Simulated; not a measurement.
# Mn3Al: one candidate structure, part 2 of 3

Where does Mn3Al go from the start given, structure listed in a database for this formula (Fm-3m, No. 225)?

DFT r2SCAN, scalar-relativistic, plane waves, PAW. The steps go on from the part before.

## (3) Rough relaxation on the coarse mesh

The input, input.yaml:

```yaml
crystal:
  lattice:
    - [0.0, 2.858028, 2.858028]
    - [2.858028, 0.0, 2.858028]
    - [2.858028, 2.858028, 0.0]
  atoms:
    - { symbol: Mn, position: [0.75, 0.75, 0.75], spin: 3.23 }
    - { symbol: Mn, position: [0.25, 0.25, 0.25], spin: 3.23 }
    - { symbol: Mn, position: [0.0, 0.0, 0.0], spin: 0.23 }
    - { symbol: Al, position: [0.5, 0.5, 0.5] }
basis:
  ecutwfc: 500
kpoints:
  mp_grid: { grid: [6, 6, 6] }
hamiltonian:
  xc: r2scan
scf:
  occupations: { method: gaussian, width: 0.1 }
  lower_state_search: "off"
output:
  forces: true
  stress: true
  eigenvalues: true
  populations: true
magnetization:
  spin_polarized: true
relax:
  adjacent_minimum: "off"
  f_tol: 0.04
  max_steps: 70
  cell: { stress_tol: 0.4 }
```

On the command line:

```
dft run input.yaml --threads 1 --pin off --max-ram 3072MiB --backend cpu --events-out ev --progress --plain --runs-dir out
```

Standard output:

```text
Warning: RAYON_NUM_THREADS=1 ignored (pool sized by the plan → 1); use --threads N
Engine: dft, aarch64-unknown-linux-gnu
Pseudopotentials: kind: paw
Pseudopotential: Mn, paw, valence charge 15, recommended cutoff 500 eV (meta_gga), Mn.paw
Pseudopotential: Al, paw, valence charge 3, recommended cutoff 500 eV (meta_gga), Al.paw
Functional definition: r2SCAN
  parameter k0 = 0.174
  parameter k1 = 0.065
  parameter a1 = 4.9479
  exchange = r2scan_x(k0 = k0, k1 = k1, a1 = a1)
  correlation = r2scan_c
Crystal: 4 atoms, lattice volume = 46.691 Å³
Basis set: ecut = 500 eV, 1243 PW (Γ), exchange–correlation on 120×120×120 points (64 copies of the dense FFT grid, shifted against one another)
Bands: 33, of which v1, the nominal top of the filled ones, is band 24 counted from 1 (23 counted from 0)
Symmetry: 48 space group operations
Space group: Fm-3m (ITA 225), of the structure as read, at distance tolerance 3.6e-5 Å
Magnetic group: BNS 225.116 (UNI 1618), of the structure as read, at distance tolerance 3.6e-5 Å
k-points: 16 of 216
Non-local potential: Mn, projectors of the file, l = 0: 3, l = 1: 2, l = 2: 3, l = 3: 1
Non-local potential: Al, projectors of the file, l = 0: 2, l = 1: 2, l = 2: 1
PAW form: soft (Blöchl's): semilocal exchange-correlation on the pseudo side does not see the compensation charge
PAW frozen core: Mn, regenerated for the run's functional (the file was generated under x = pbe(κ = 0.804, μ = 0.2195149727645171), c = pbe(β = 0.06672455060314922))
PAW frozen core: Al, regenerated for the run's functional (the file was generated under x = pbe(κ = 0.804, μ = 0.2195149727645171), c = pbe(β = 0.06672455060314922))
PAW one-centre angular grid: Mn, 590 points (default); XC on 160 Gauss nodes
PAW one-centre angular grid: Al, 302 points (default); XC on 160 Gauss nodes
Initial density: superposition of atomic densities (chi_scale 0.1, normalization cell)
Starting moments: Σ|m| = 6.69 μB on 3 of 4 sites
Initial wavefunctions: pseudopotential atomic-orbital guess
Functional: x = r2scan, c = r2scan; τ floored in thin density (d = 2e-4 eV/Å³)
iter 1 solved again at ethr=2.60e-3 eV; its pass at ethr=3.10e-3 eV (dr2=1.25e0 eV) is discarded
SCF iter   1: F=-12251.235784 eV  HF=-12251.068961 eV  |F-HF|=1.67e-1  |Δ(HF+E_count)|=         —  Δρ=4.15e-2 (↑4.15e-2 ↓3.29e-2)  dr2=1.26e0  dr2_τ=5.28e-2  dr2_m=2.17e-1  M=5.782 μB ∫|m|=6.134 μB  β_m=0.30  ethr=2.60e-3  ⟨swp⟩=1.0  Hψ=5140  notcnv=0
preconditioner: auto → Kerker (q_TF=auto, 2.741 Å⁻¹)  [metal: Δε(μ)=0.008 eV  Ē_g=6.292 eV  σ=0.100 eV  W_gap=0.05  n_scr=14 (ndim 8)  ℏωp=26.6 eV  f_vac=0.000  D(μ)=6.80/eV (n_scr^D=112)]
spin=Collinear: Kerker preconditioning applied to the charge; magnetization (m = ρ↑ − ρ↓) channel mixes plain (no charge-response kernel on spin).
SCF iter   2: F=-12251.685012 eV  HF=-12251.486990 eV  |F-HF|=1.98e-1  |Δ(HF+E_count)|=   4.18e-1  Δρ=2.42e-2 (↑1.81e-2 ↓2.42e-2)  dr2=5.76e-1  dr2_τ=7.73e-3  dr2_m=9.72e-2  M=5.944 μB ∫|m|=6.376 μB  β_m=0.30  ethr=2.60e-3  ⟨swp⟩=2.9  Hψ=2011  notcnv=0  κ⁻¹=1.0e0(r=1)
SCF iter   3: F=-12251.836105 eV  HF=-12251.762407 eV  |F-HF|=7.37e-2  |Δ(HF+E_count)|=   2.75e-1  Δρ=2.19e-2 (↑1.70e-2 ↓2.19e-2)  dr2=3.92e-1  dr2_τ=3.93e-3  dr2_m=7.05e-2  M=5.950 μB ∫|m|=6.507 μB  β_m=0.30  ethr=1.20e-3  ⟨swp⟩=2.0  Hψ=1625  notcnv=0  defer=43  κ⁻¹=4.5e-1(r=2)
SCF iter   4: F=-12251.976810 eV  HF=-12251.918659 eV  |F-HF|=5.82e-2  |Δ(HF+E_count)|=   1.56e-1  Δρ=1.62e-2 (↑1.62e-2 ↓1.55e-2)  dr2=2.67e-1  dr2_τ=1.60e-3  dr2_m=7.15e-2  M=6.000 μB ∫|m|=6.644 μB  β_m=1.00  ethr=8.17e-4  ⟨swp⟩=2.0  Hψ=1435  notcnv=0  defer=56  κ⁻¹=8.5e-3(r=3)
SCF iter   5: F=-12252.213100 eV  HF=-12252.048303 eV  |F-HF|=1.65e-1  |Δ(HF+E_count)|=   1.30e-1  Δρ=1.18e-2 (↑1.18e-2 ↓4.32e-3)  dr2=3.11e-2  dr2_τ=5.93e-4  dr2_m=2.35e-2  M=6.007 μB ∫|m|=6.899 μB  β_m=1.00  ethr=5.56e-4  ⟨swp⟩=2.5  Hψ=2228  notcnv=0  defer=57  κ⁻¹=1.0e-3(r=4)
SCF iter   6: F=-12252.304398 eV  HF=-12252.126266 eV  |F-HF|=1.78e-1  |Δ(HF+E_count)|=   7.80e-2  Δρ=8.54e-3 (↑8.54e-3 ↓2.45e-3)  dr2=5.91e-3  dr2_τ=1.96e-4  dr2_m=1.04e-2  M=6.032 μB ∫|m|=7.016 μB  β_m=1.00  ethr=6.48e-5  ⟨swp⟩=2.0  Hψ=2236  notcnv=0  defer=57  κ⁻¹=2.4e-4(r=5)
SCF iter   7: F=-12252.342900 eV  HF=-12252.206734 eV  |F-HF|=1.36e-1  |Δ(HF+E_count)|=   8.05e-2  Δρ=4.94e-3 (↑4.94e-3 ↓1.53e-3)  dr2=3.95e-3  dr2_τ=8.19e-5  dr2_m=3.01e-3  M=6.031 μB ∫|m|=7.073 μB  β_m=0.30  ethr=1.23e-5  ⟨swp⟩=2.0  Hψ=2184  notcnv=0  defer=57  κ⁻¹=2.1e-5(r=6)
SCF iter   8: F=-12252.357791 eV  HF=-12252.276929 eV  |F-HF|=8.09e-2  |Δ(HF+E_count)|=   7.02e-2  Δρ=2.77e-3 (↑2.77e-3 ↓2.74e-3)  dr2=3.81e-4  dr2_τ=3.11e-5  dr2_m=3.11e-3  M=6.026 μB ∫|m|=7.094 μB  β_m=1.00  ethr=8.23e-6  ⟨swp⟩=2.0  Hψ=2126  notcnv=0  defer=61  κ⁻¹=2.4e-6(r=7)
SCF iter   9: F=-12252.368427 eV  HF=-12252.312213 eV  |F-HF|=5.62e-2  |Δ(HF+E_count)|=   3.53e-2  Δρ=1.34e-3 (↑1.34e-3 ↓1.16e-3)  dr2=5.12e-4  dr2_τ=1.50e-5  dr2_m=5.65e-4  M=6.017 μB ∫|m|=7.116 μB  β_m=0.30  ethr=7.94e-7  ⟨swp⟩=2.5  Hψ=2117  notcnv=0  defer=61  κ⁻¹=2.1e-6(r=8)
SCF iter  10: F=-12252.373129 eV  HF=-12252.341436 eV  |F-HF|=3.17e-2  |Δ(HF+E_count)|=   2.92e-2  Δρ=1.39e-3 (↑1.36e-3 ↓1.39e-3)  dr2=6.77e-4  dr2_τ=8.94e-6  dr2_m=6.78e-4  M=6.013 μB ∫|m|=7.123 μB  β_m=0.30  ethr=7.94e-7  ⟨swp⟩=2.1  Hψ=2032  notcnv=0  defer=61  κ⁻¹=1.5e-7(r=8)
SCF iter  11: F=-12252.375980 eV  HF=-12252.358144 eV  |F-HF|=1.78e-2  |Δ(HF+E_count)|=   1.67e-2  Δρ=1.49e-3 (↑1.38e-3 ↓1.49e-3)  dr2=1.10e-3  dr2_τ=1.21e-5  dr2_m=6.71e-4  M=6.010 μB ∫|m|=7.129 μB  β_m=0.30  ethr=7.94e-7  ⟨swp⟩=2.0  Hψ=1991  notcnv=0  defer=61  κ⁻¹=1.1e-7(r=8)
SCF iter  12: F=-12252.377714 eV  HF=-12252.367531 eV  |F-HF|=1.02e-2  |Δ(HF+E_count)|=   9.39e-3  Δρ=1.40e-3 (↑1.21e-3 ↓1.40e-3)  dr2=7.97e-4  dr2_τ=9.72e-6  dr2_m=6.06e-4  M=6.008 μB ∫|m|=7.134 μB  β_m=0.30  ethr=7.94e-7  ⟨swp⟩=2.0  Hψ=1975  notcnv=0  defer=61  κ⁻¹=1.7e-7(r=8)
SCF iter  13: F=-12252.378836 eV  HF=-12252.373182 eV  |F-HF|=5.65e-3  |Δ(HF+E_count)|=   5.65e-3  Δρ=1.27e-3 (↑1.21e-3 ↓1.27e-3)  dr2=9.83e-4  dr2_τ=8.68e-6  dr2_m=5.18e-4  M=6.006 μB ∫|m|=7.139 μB  β_m=0.30  ethr=7.94e-7  ⟨swp⟩=2.0  Hψ=1848  notcnv=0  defer=61  κ⁻¹=1.2e-7(r=8)
SCF iter  14: F=-12252.379459 eV  HF=-12252.376500 eV  |F-HF|=2.96e-3  |Δ(HF+E_count)|=   3.32e-3  Δρ=1.18e-3 (↑1.18e-3 ↓1.18e-3)  dr2=1.21e-3  dr2_τ=8.47e-6  dr2_m=4.28e-4  M=6.005 μB ∫|m|=7.143 μB  β_m=0.30  ethr=7.94e-7  ⟨swp⟩=2.1  Hψ=1623  notcnv=0  defer=60  κ⁻¹=3.5e-7(r=8)
SCF iter  15: F=-12252.380461 eV  HF=-12252.378344 eV  |F-HF|=2.12e-3  |Δ(HF+E_count)|=   1.84e-3  Δρ=9.69e-4 (↑8.98e-4 ↓9.69e-4)  dr2=2.23e-4  dr2_τ=5.49e-6  dr2_m=3.37e-4  M=6.004 μB ∫|m|=7.146 μB  β_m=0.30  ethr=7.94e-7  ⟨swp⟩=2.0  Hψ=1860  notcnv=0  defer=60  κ⁻¹=4.0e-7(r=8)
SCF iter  16: F=-12252.380943 eV  HF=-12252.379556 eV  |F-HF|=1.39e-3  |Δ(HF+E_count)|=   1.21e-3  Δρ=7.99e-4 (↑7.87e-4 ↓7.99e-4)  dr2=1.46e-5  dr2_τ=3.86e-6  dr2_m=2.63e-4  M=6.004 μB ∫|m|=7.148 μB  β_m=0.30  ethr=4.64e-7  ⟨swp⟩=2.1  Hψ=1605  notcnv=0  defer=60  κ⁻¹=4.6e-6(r=8)
SCF iter  17: F=-12252.381130 eV  HF=-12252.380324 eV  |F-HF|=8.05e-4  |Δ(HF+E_count)|=   7.69e-4  Δρ=7.49e-4 (↑6.82e-4 ↓7.49e-4)  dr2=9.60e-5  dr2_τ=3.14e-6  dr2_m=2.04e-4  M=6.003 μB ∫|m|=7.151 μB  β_m=0.30  ethr=3.05e-8  ⟨swp⟩=2.3  Hψ=1794  notcnv=0  defer=60  κ⁻¹=2.5e-6(r=8)
SCF iter  18: F=-12252.380721 eV  HF=-12252.380880 eV  |F-HF|=1.59e-4  |Δ(HF+E_count)|=   5.56e-4  Δρ=9.02e-4 (↑7.21e-4 ↓9.02e-4)  dr2=1.02e-3  dr2_τ=3.57e-6  dr2_m=1.54e-4  M=6.003 μB ∫|m|=7.152 μB  β_m=0.30  ethr=3.05e-8  ⟨swp⟩=2.5  Hψ=1795  notcnv=0  defer=60  κ⁻¹=1.4e-7(r=8)
SCF iter  19: F=-12252.374812 eV  HF=-12252.382275 eV  |F-HF|=7.46e-3  |Δ(HF+E_count)|=   1.40e-3  Δρ=1.89e-3 (↑1.83e-3 ↓1.89e-3)  dr2=1.11e-2  dr2_τ=1.43e-5  dr2_m=1.11e-4  M=6.003 μB ∫|m|=7.152 μB  β_m=1.20  ethr=3.05e-8  ⟨swp⟩=3.0  Hψ=2393  notcnv=0  defer=60
Mixer restart at iter 19: flushing history
spin-set hold released at iteration 19 (site moments' squared step at or under half its running peak, from the soft ceiling on): the magnetisation degrees of freedom join the quasi-Newton model from the next iteration; the mixer history was flushed
SCF iter  20: F=-12252.380400 eV  HF=-12252.381535 eV  |F-HF|=1.14e-3  |Δ(HF+E_count)|=   7.40e-4  Δρ=1.77e-3 (↑1.77e-3 ↓1.26e-3)  dr2=2.75e-3  dr2_τ=3.71e-5  dr2_m=6.23e-5  M=6.001 μB ∫|m|=7.158 μB  β_m=1.20  ethr=3.05e-8  ⟨swp⟩=2.9  Hψ=2125  notcnv=0  defer=60  κ⁻¹=1.0e0(r=1)
SCF iter  21: F=-12252.379851 eV  HF=-12252.381583 eV  |F-HF|=1.73e-3  |Δ(HF+E_count)|=   4.79e-5  Δρ=9.48e-4 (↑9.48e-4 ↓9.46e-4)  dr2=3.28e-3  dr2_τ=9.91e-6  dr2_m=4.28e-6  M=6.002 μB ∫|m|=7.159 μB  β_m=1.20  ethr=3.05e-8  ⟨swp⟩=3.0  Hψ=2084  notcnv=0  defer=59  κ⁻¹=1.6e-2(r=2)
SCF iter  22: F=-12252.381607 eV  HF=-12252.381588 eV  |F-HF|=1.93e-5  |Δ(HF+E_count)|=   4.75e-6  Δρ=3.25e-4 (↑2.94e-4 ↓3.25e-4)  dr2=1.71e-4  dr2_τ=1.82e-6  dr2_m=1.76e-6  M=6.001 μB ∫|m|=7.164 μB  β_m=1.20  ethr=3.05e-8  ⟨swp⟩=3.0  Hψ=2110  notcnv=0  defer=59  κ⁻¹=3.4e-3(r=3)
SCF iter  23: F=-12252.381541 eV  HF=-12252.381669 eV  |F-HF|=1.28e-4  |Δ(HF+E_count)|=   8.06e-5  Δρ=3.74e-4 (↑3.74e-4 ↓2.50e-4)  dr2=2.18e-4  dr2_τ=5.88e-7  dr2_m=1.95e-6  M=6.001 μB ∫|m|=7.165 μB  β_m=1.20  ethr=3.05e-8  ⟨swp⟩=2.2  Hψ=1791  notcnv=0  defer=59  κ⁻¹=5.3e-4(r=4)
SCF iter  24: F=-12252.381621 eV  HF=-12252.381671 eV  |F-HF|=4.98e-5  |Δ(HF+E_count)|=   2.74e-6  Δρ=2.54e-4 (↑2.54e-4 ↓1.48e-4)  dr2=9.02e-5  dr2_τ=2.50e-7  dr2_m=1.52e-6  M=6.001 μB ∫|m|=7.166 μB  β_m=1.20  ethr=3.05e-8  ⟨swp⟩=1.5  Hψ=1127  notcnv=0  defer=59  κ⁻¹=3.1e-5(r=5)
SCF iter  25: F=-12252.381678 eV  HF=-12252.381673 eV  |F-HF|=5.42e-6  |Δ(HF+E_count)|=   1.49e-6  Δρ=3.42e-5 (↑2.95e-5 ↓3.42e-5)  dr2=1.04e-6  dr2_τ=2.10e-8  dr2_m=6.78e-8  M=6.001 μB ∫|m|=7.167 μB  β_m=1.20  ethr=3.05e-8  ⟨swp⟩=2.1  Hψ=1442  notcnv=0  defer=59  κ⁻¹=1.3e-5(r=6)
SCF iter  26: F=-12252.381674 eV  HF=-12252.381677 eV  |F-HF|=3.52e-6  |Δ(HF+E_count)|=   4.29e-6  Δρ=8.09e-5 (↑6.66e-5 ↓8.09e-5)  dr2=1.10e-5  dr2_τ=2.97e-8  dr2_m=2.96e-8  M=6.001 μB ∫|m|=7.168 μB  β_m=1.20  ethr=2.16e-9  ⟨swp⟩=2.0  Hψ=1751  notcnv=0  defer=59  κ⁻¹=6.9e-6(r=7)
SCF iter  27: F=-12252.381676 eV  HF=-12252.381678 eV  |F-HF|=1.98e-6  |Δ(HF+E_count)|=   7.36e-7  Δρ=6.83e-5 (↑5.27e-5 ↓6.83e-5)  dr2=7.34e-6  dr2_τ=2.05e-8  dr2_m=3.14e-8  M=6.001 μB ∫|m|=7.168 μB  β_m=1.20  ethr=2.16e-9  ⟨swp⟩=1.0  Hψ=997  notcnv=0  defer=59  κ⁻¹=1.6e-7(r=8)
SCF iter  28: F=-12252.381681 eV  HF=-12252.381680 eV  |F-HF|=4.82e-7  |Δ(HF+E_count)|=   2.43e-6  Δρ=1.62e-5 (↑1.62e-5 ↓5.74e-6)  dr2=7.72e-8  dr2_τ=1.08e-9  dr2_m=3.49e-8  M=6.001 μB ∫|m|=7.169 μB  β_m=1.20  ethr=2.08e-10  ⟨swp⟩=7.7  Hψ=5267  notcnv=0  κ⁻¹=4.1e-8(r=8)
SCF iter  29: F=-12252.381681 eV  HF=-12252.381681 eV  |F-HF|=1.35e-7  |Δ(HF+E_count)|=   3.18e-7  Δρ=2.03e-5 (↑2.03e-5 ↓7.67e-6)  dr2=3.39e-7  dr2_τ=1.39e-9  dr2_m=1.83e-8  M=6.001 μB ∫|m|=7.169 μB  β_m=1.20  ethr=1.61e-10  ⟨swp⟩=4.7  Hψ=3980  notcnv=0  κ⁻¹=8.8e-8(r=8)
SCF iter  30: F=-12252.381681 eV  HF=-12252.381681 eV  |F-HF|=6.49e-8  |Δ(HF+E_count)|=   3.65e-7  Δρ=3.09e-6 (↑3.04e-6 ↓3.09e-6)  dr2=3.04e-9  dr2_τ=8.20e-11  dr2_m=2.86e-9  M=6.001 μB ∫|m|=7.169 μB  ethr=1.61e-10  ⟨swp⟩=3.3  Hψ=4096  notcnv=0
SCF 1 converged in 30 iterations: F = -12252.381681 eV  dr2 = 3.04e-9
relax step   1: F+E_penalty+E_count = -12252.38168100 eV  Δ(F+E_penalty+E_count) = +0.000e0 eV  max|allowed force component| = 7.517e-18 eV/Å  Δτ_max = 0.0000 Å  P = +17.998 GPa  Ω = 46.691 Å³  (30 SCF iters, dr2 threshold 1.00e-7 eV, accepted)
[... 21 lines left out ...]
relax step   2: F+E_penalty+E_count = -12252.60633938 eV  Δ(F+E_penalty+E_count) = -2.247e-1 eV  max|allowed force component| = 9.830e-18 eV/Å  Δτ_max = 0.0000 Å  P = +7.662 GPa  Ω = 49.592 Å³  energy of the carried Pulay correction = -1.261e-3 eV  (13 SCF iters, dr2 threshold 4.00e-7 eV, accepted)
[... 20 lines left out ...]
relax step   3: F+E_penalty+E_count = -12252.67114674 eV  Δ(F+E_penalty+E_count) = -6.481e-2 eV  max|allowed force component| = 5.782e-18 eV/Å  Δτ_max = 0.0000 Å  P = +1.440 GPa  Ω = 51.985 Å³  energy of the carried Pulay correction = -2.245e-3 eV  (13 SCF iters, dr2 threshold 4.00e-7 eV, accepted)
[... 15 lines left out ...]
relax step   4: F+E_penalty+E_count = -12252.67369778 eV  Δ(F+E_penalty+E_count) = -2.551e-3 eV  max|allowed force component| = 8.095e-18 eV/Å  Δτ_max = 0.0000 Å  P = -0.081 GPa  Ω = 52.653 Å³  energy of the carried Pulay correction = -2.512e-3 eV  (10 SCF iters, dr2 threshold 4.00e-7 eV, accepted)
[... 16 lines left out ...]
relax step   5: F+E_penalty+E_count = -12252.67725054 eV  Δ(F+E_penalty+E_count) = -3.553e-3 eV  max|allowed force component| = 6.505e-18 eV/Å  Δτ_max = 0.0000 Å  P = -0.027 GPa  Ω = 52.653 Å³  stress off target by 2.65e-2 GPa  SCF on the basis re-selected at this cell (its energy is not comparable with the rows above)  (11 SCF iters)
basis re-selected at this cell: Δ(F+E_penalty+E_count) = -3.553e-3 eV, ΔP = +0.054 GPa vs the last step (what re-selecting the basis moved, of the pressure what is left beyond the Pulay correction that the steps carried, after the strain that the cell walked since its last selection, with what the two solves' SCF thresholds leave and, on support functions, any second-order correction that the steps lacked; it is no measure of the basis error at this ecutwfc). The dense FFT grid was sized anew with the basis: this SCF ran on 32×32×32 points, the steps before it on 30×30×30, so part of this shift can come from that change (see relax.cell in the input reference). This SCF's stress stands 2.65e-2 GPa from its target on what of the cell is left free (relax.cell.stress_tol is 4.00e-1 GPa) and its largest allowed force component is 6.51e-18 eV/Å (relax.f_tol is 4.00e-2 eV/Å): within both
SCF converged after 11 iterations
Stability not checked: this state was not tested for a lower state beside it, because the mixer in use, unlike msr1, does not test its closes by its own steps (another_mixer; see scf.mixing.algorithm and scf.lower_state_search)
Magnetization: 6.2456 μB (27.1228 up, 20.8772 down)
Absolute magnetization: 8.5771 μB (∫|ρ↑−ρ↓|, with the PAW one-centre terms)
Spin contamination: 1.4144 ħ² per cell (⟨S²⟩ above its minimum at these occupations)
Per-site moments (μB) at R_I (Å): [(3.3318609618727524, 1.0627194408727534), (3.3318609618727515, 1.0627194408727536), (-0.2846729354041037, 1.0627194408727536), (-0.08901990667267301, 1.0627194408727534)]
Free energy (F): -12252.677251 eV
Harris-Foulkes:  -12252.677251 eV  (|F-HF|=1.51e-9)
Internal energy: -12252.671338 eV  (E = F + TS)
E sigma→0 (E₀):  -12252.674294 eV
Entropy (-TS):   -0.005912 eV (-1.478 meV/atom)
Fermi energy:    14.817121 eV
--- Per-component energies (eV) ---
  E_band       = -744.425436
  E_kinetic    = 937.058674
  E_local      = -6216.253679  (includes V_loc(G=0)·N_el)
  E_nonlocal   = 745.003907
  E_hartree    = 2611.773372
  E_xc         = -366.757530
  E_vxc        = -516.905272  (∫ρ·V_xc dr)
  E_paw        = -4407.427903  (= ΣΔE_a)
  E_vpaw       = -951.362389  (= ΣTr[D̂ρ^β])
  E_aug_tail   = -0.000014  (compensation charges beyond the density's cutoff)
  E_vtau       = 34.486491  (kinetic-family band-sum trace: ∫τ·v_τ [+ j·A + Jᵃ·Aᵃ] dr)
  E_ewald      = -5555.158927
  E_core_change = -0.909237  (= ΣΔE_core)
  E_smearing   = -0.005912  (= −TS)
  E_closure    = 0.000000  (closes the sum)
  Σ components = -12252.677251   (vs F -12252.677251, Δ=0.00e0)
--- Forces (eV/Å), atoms counted from 1 ---
  atom   1  Mn    -0.00000000    -0.00000000     0.00000000
  atom   2  Mn    -0.00000000     0.00000000    -0.00000000
  atom   3  Mn    -0.00000000    -0.00000000     0.00000000
  atom   4  Al    -0.00000000     0.00000000    -0.00000000
  max |Σ_I F_I| component: 6.94e-18 eV/Å
--- Stress (GPa, compression-positive) ---
       -0.026534       0.000000      -0.000000
        0.000000      -0.026534       0.000000
       -0.000000       0.000000      -0.026534
  P = ⅓ Tr σ = -0.0265 GPa (-0.265 kbar)
--- Band table (eV; the first three rows and the last of 32) ---
  k-point 0 ↑: bands = ["-69.6059", "-69.5906", "-66.9179", "-37.1017", "-37.1017", "-37.1017", "-37.0547", "-37.0547", "-37.0547", "-34.4530", "-34.4530", "-34.4530", "5.0423", "10.2918", "10.2918", "10.4605", "10.4605", "10.4605", "12.5163", "12.5163", "12.5163", "13.3507", "13.3507", "14.0086", "14.0086", "14.1669", "14.1669", "14.1669", "19.9530", "19.9530", "19.9530", "20.6945", "20.6945"]
[... 3 lines left out ...]
--- Relaxed structure (4 steps of the walk, 4 accepted, 1 SCFs on fresh bases) ---
  F+E_penalty+E_count = -12252.67725054 eV   max|allowed force component| = 6.505e-18 eV/Å   (the final SCF, on the basis selected at the relaxed cell)
  cell:  # Å, volume = 52.6529 Å³
    - [-7.579365921762543e-34, 2.974842934598463, 2.974842934598463]
    - [2.974842934598463, 3.5667604458572656e-34, 2.974842934598463]
    - [2.974842934598463, 2.974842934598463, -1.5286116098686765e-34]
  atoms:
    - { symbol: Mn, position: [0.75, 0.75, 0.75] }
    - { symbol: Mn, position: [0.25, 0.25, 0.25] }
    - { symbol: Mn, position: [-9.151378587819903e-34, 1.65108347730938e-33, -1.0053195610246462e-34] }
    - { symbol: Al, position: [0.5, 0.5, 0.5] }
--- Löwdin populations: 4 sites ---
  site symbol       q [e]    m [muB]
     0     Mn     14.3922     3.5540
     1     Mn     14.3922     3.5540
     2     Mn     14.6064    -0.4538
     3     Al      4.0369    -0.2766
  spilling = 0.011923 (of n_electrons = 48.000000)
```

Wall time 83 s (1 thread of Arm Neoverse V1, shared host); peak memory 0.52 GiB.

The steps of the relaxation:

```
step  E - E(step 1) (eV/cell)  largest force component (eV/Å)  pressure (GPa)  volume (Å³)
   1                   0.0000                          0.0000           18.00        46.69
   2                  -0.2247                          0.0000            7.66        49.59
   3                  -0.2895                          0.0000            1.44        51.99
   4                  -0.2920                          0.0000           -0.08        52.65
   5                  -0.2956                          0.0000           -0.03        52.65
```

Step 1 is the start. Step 5 repeats the geometry before it on a plane-wave basis chosen anew for that cell, so its energy need not be comparable with the rows above.

Lengths and angles in the start's conventional setting:

|  | before | after | change |
| --- | --- | --- | --- |
| a (Å) | 5.716 | 5.950 | +4.1 % |
| b (Å) | 5.716 | 5.950 | +4.1 % |
| c (Å) | 5.716 | 5.950 | +4.1 % |
| volume (Å³/atom) | 11.67 | 13.16 | +12.8 % |
| shortest distance (Å) | 2.475 | 2.576 | +4.1 % |
| space group (0.01 Å) | Fm-3m | Fm-3m | same |

Forces and stress were held to the start's 48 operations: a distortion of lower symmetry was not tested.

By site:

```csv
atom,moment in the atom's sphere (μB),Löwdin electrons
Mn1,3.33,14.39
Mn2,3.33,14.39
Mn3,-0.28,14.61
Al4,-0.09,4.04
```

The Löwdin counts miss 0.57 of the 48 electrons, which the atomic orbitals do not span, so they are no charges.

[end of part 2 of 3]
